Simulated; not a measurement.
# SnSe: normal modes and further scans, part 2 of 2

The task, for SnSe: compute the harmonic modes and trace the energy along mode 1.

DFT r2SCAN, scalar-relativistic, plane waves, PAW. The steps go on from the part before.

## 11. Point x = 0.098 Å

Input file input.yaml:

```yaml
crystal:
  lattice:
    - [4.2853274191, 0.0, 0.0]
    - [0.0, 4.2853274191, 0.0]
    - [0.0, 0.0, 10.99069213]
  atoms:
    - { symbol: Sn, position: [0.4892974826, -0.0107025174, 0.37222911] }
    - { symbol: Sn, position: [-0.0107025174, 0.4892974826, 0.62777089] }
    - { symbol: Se, position: [0.5160881315, 0.0160881315, 0.61603949] }
    - { symbol: Se, position: [0.0160881315, 0.5160881315, 0.38396051] }
basis:
  ecutwfc: 500
kpoints:
  mp_grid: { grid: [6, 6, 4] }
hamiltonian:
  xc: r2scan
scf:
  occupations: { method: gaussian, width: 0.05 }
output:
  forces: true
  stress: true
  eigenvalues: true
  write_density: true
  write_potential: true
  elf: true
  volumetric_format: npy
```

On the command line:

```
dft run input.yaml --threads 2 --pin off --max-ram 5120MiB --backend cpu --events-out ev --progress --plain --runs-dir out
```

The log of the run, cut to the lines that bear on the results:

```text
[...]
WARN: The output density's exchange-correlation potential varies sharply where the density is thin. Do not read a vacuum level from v_tot or v_xc, or from such a field of the output density. On a cell that repeats whose density bears no net charge and no dipole along the vacuum's axis use [...]
SCF converged after 7 iterations
Free energy (F): -23035.012365 eV
[...]
E sigma→0 (E₀):  -23035.012365 eV
Fermi energy:    3.212286 eV
[...]
--- Forces (eV/Å), atoms counted from 1 ---
  atom   1  Sn    -0.02757884    -0.02757884    -0.02644326
  atom   2  Sn    -0.02757884    -0.02757884     0.02644326
  atom   3  Se     0.02755895     0.02755895    -0.01732693
  atom   4  Se     0.02755895     0.02755895     0.01732693
[...]
--- Stress (GPa, compression-positive) ---
        0.260047       0.179219       0.000000
        0.179219       0.260047       0.000000
        0.000000       0.000000       0.021654
  P = ⅓ Tr σ = 0.1806 GPa (1.806 kbar)
--- Band table (eV; the first three rows and the last of 39) ---
[...]
```

It took 15 s on 2 threads of Intel Xeon 6975P-C (Granite Rapids), shared host; peak memory 0.87 GiB.

The maps below are laid out on this run's own conventional cell (a, b, c = 10.991, 6.060, 6.060 Å).

Density in a lattice plane of the grid's cell (edges 10.99 and 6.06 Å, at 0.250 of the third edge), which holds Sn and Se.

Values in e/Å³, 6 rows by 12 columns:
```
0.00 0.00 0.00 0.09 1.85 4.43 0.32 1.57 1.91 0.12 0.01 0.00
0.00 0.00 0.00 0.07 0.96 1.61 0.28 2.52 3.08 0.14 0.01 0.00
0.00 0.00 0.00 0.03 0.12 0.13 0.08 0.24 0.21 0.04 0.00 0.00
0.00 0.00 0.01 0.12 1.91 1.57 0.32 4.43 1.85 0.09 0.00 0.00
0.00 0.00 0.01 0.14 3.08 2.52 0.28 1.61 0.96 0.07 0.00 0.00
0.00 0.00 0.00 0.04 0.21 0.24 0.08 0.13 0.12 0.03 0.00 0.00
```
Columns run along the first of these edges and rows up along the second, over one cell in 12 and 6 even steps from the bottom left corner. Atoms in the plane (fractional): Sn at (0.37, 0.24), Sn at (0.63, 0.74), Se at (0.62, 0.27), Se at (0.38, 0.77).

ELF in the same plane.

Ten even steps from '0' (0.00) to '9' (0.84):
```
000000379997423446641000
000003799579733135997300
000014898249731005898400
000003799888622025896200
000000258886222334531000
000000012321135642000000
000014664432479997300000
000379953133797599730000
000489850013794289841000
000269852022688899730000
000013543322268885200000
000000024653112321000000
```
Columns run along the first of these edges and rows up along the second, over one cell in 24 and 12 even steps from the bottom left corner. Atoms in the plane (fractional): Sn at (0.37, 0.24), Sn at (0.63, 0.74), Se at (0.62, 0.27), Se at (0.38, 0.77).

Both are smooth fields of the valence electrons: close to the nuclei they are not physical.

The highest ELF values outside the cores: 0.85 outside the outer layer, 1.7 Å from Sn; 0.84 beside Se, off the lines to its neighbours, 0.9 Å from Se; 0.80 in the shell around Se, 0.9 Å from Se.

## 12. Point x = 0.033 Å

Input file input.yaml:

```yaml
crystal:
  lattice:
    - [4.2853274191, 0.0, 0.0]
    - [0.0, 4.2853274191, 0.0]
    - [0.0, 0.0, 10.99069213]
  atoms:
    - { symbol: Sn, position: [0.4964324942, -0.0035675058, 0.37222911] }
    - { symbol: Sn, position: [-0.0035675058, 0.4964324942, 0.62777089] }
    - { symbol: Se, position: [0.5053627105, 0.0053627105, 0.61603949] }
    - { symbol: Se, position: [0.0053627105, 0.5053627105, 0.38396051] }
basis:
  ecutwfc: 500
kpoints:
  mp_grid: { grid: [6, 6, 4] }
hamiltonian:
  xc: r2scan
scf:
  occupations: { method: gaussian, width: 0.05 }
output:
  forces: true
  stress: true
  eigenvalues: true
```

On the command line:

```
dft run input.yaml --threads 2 --pin off --max-ram 5120MiB --backend cpu --events-out ev --progress --plain --runs-dir out
```

The log of the run, cut to the lines that bear on the results:

```text
[...]
SCF converged after 7 iterations
Free energy (F): -23035.002503 eV
[...]
E sigma→0 (E₀):  -23035.002503 eV
Fermi energy:    3.228377 eV
[...]
--- Forces (eV/Å), atoms counted from 1 ---
  atom   1  Sn    -0.02326115    -0.02326115    -0.00591172
  atom   2  Sn    -0.02326115    -0.02326115     0.00591172
  atom   3  Se     0.02325480     0.02325480    -0.01411077
  atom   4  Se     0.02325480     0.02325480     0.01411077
[...]
--- Stress (GPa, compression-positive) ---
        0.042885       0.018757       0.000000
        0.018757       0.042885       0.000000
        0.000000       0.000000      -0.017558
  P = ⅓ Tr σ = 0.0227 GPa (0.227 kbar)
--- Band table (eV; the first three rows and the last of 39) ---
[...]
```

Wall time 11 s (2 threads of Intel Xeon 6975P-C (Granite Rapids), shared host); peak memory 0.86 GiB.

## 13. The scan collected

All points in order; energies are free energies above the reference cell:

```tsv
x (Å)	ΔE (meV/cell)	force along the mode (eV/Å)	pressure (GPa)	gap on the mesh (eV)
-0.260	121.4	2.597	1.5	1.89
-0.130	-13.5	0.042	0.3	1.83
0.000	0.0	0.000	0.0	1.78
0.033	-1.9	0.110	0.0	1.78
0.065	-6.6	0.168	0.1	1.79
0.098	-11.7	0.130	0.2	1.81
0.163	-7.2	-0.376	0.5	1.85
0.195	12.9	-0.898	0.8	1.88
0.228	53.4	-1.630	1.1	1.91
```

Not run, since symmetry makes them alike: 0.260 repeats -0.260, -0.195 repeats 0.195, 0.130 repeats -0.130, -0.065 repeats 0.065. Energy, pressure and gap are the same there.

## 14. What came out

The summary covers parts 1 to 2.

| quantity | value |
| --- | --- |
| modes | 12 from 61i to 202 cm⁻¹ |
| harmonic wavenumber of the mode (freezing in a mode) | 61i cm⁻¹ |
| the same from the force at an amplitude of 0.033 Å (freezing in a mode) | 59i cm⁻¹ |
| lowest sampled point (freezing in a mode) | 13.5 meV/cell below the start, at x = -0.130 Å |

In words: 2 modes are unstable at this geometry, the strongest at 61i cm⁻¹. Freezing in a mode: the force at the smallest amplitude gives 59i cm⁻¹ against 61i cm⁻¹ from the phonon run, so the curve is close to a parabola there. The mode is unstable: the energy falls by 13.5 meV/cell at x = -0.130 Å, the lowest sampled point, and is higher at the next one; the true minimum lies between sampled points and is somewhat deeper. Cell and other modes are frozen, so the relaxed gain would be larger. The gap on the mesh stays between 1.78 and 1.91 eV. The cell holds empty space of several Å, a single layer or slab in vacuum, so volume, pressure and the long edge depend on that space.

Spin-orbit coupling is left out, though the cell holds Sn; it can move the gap.
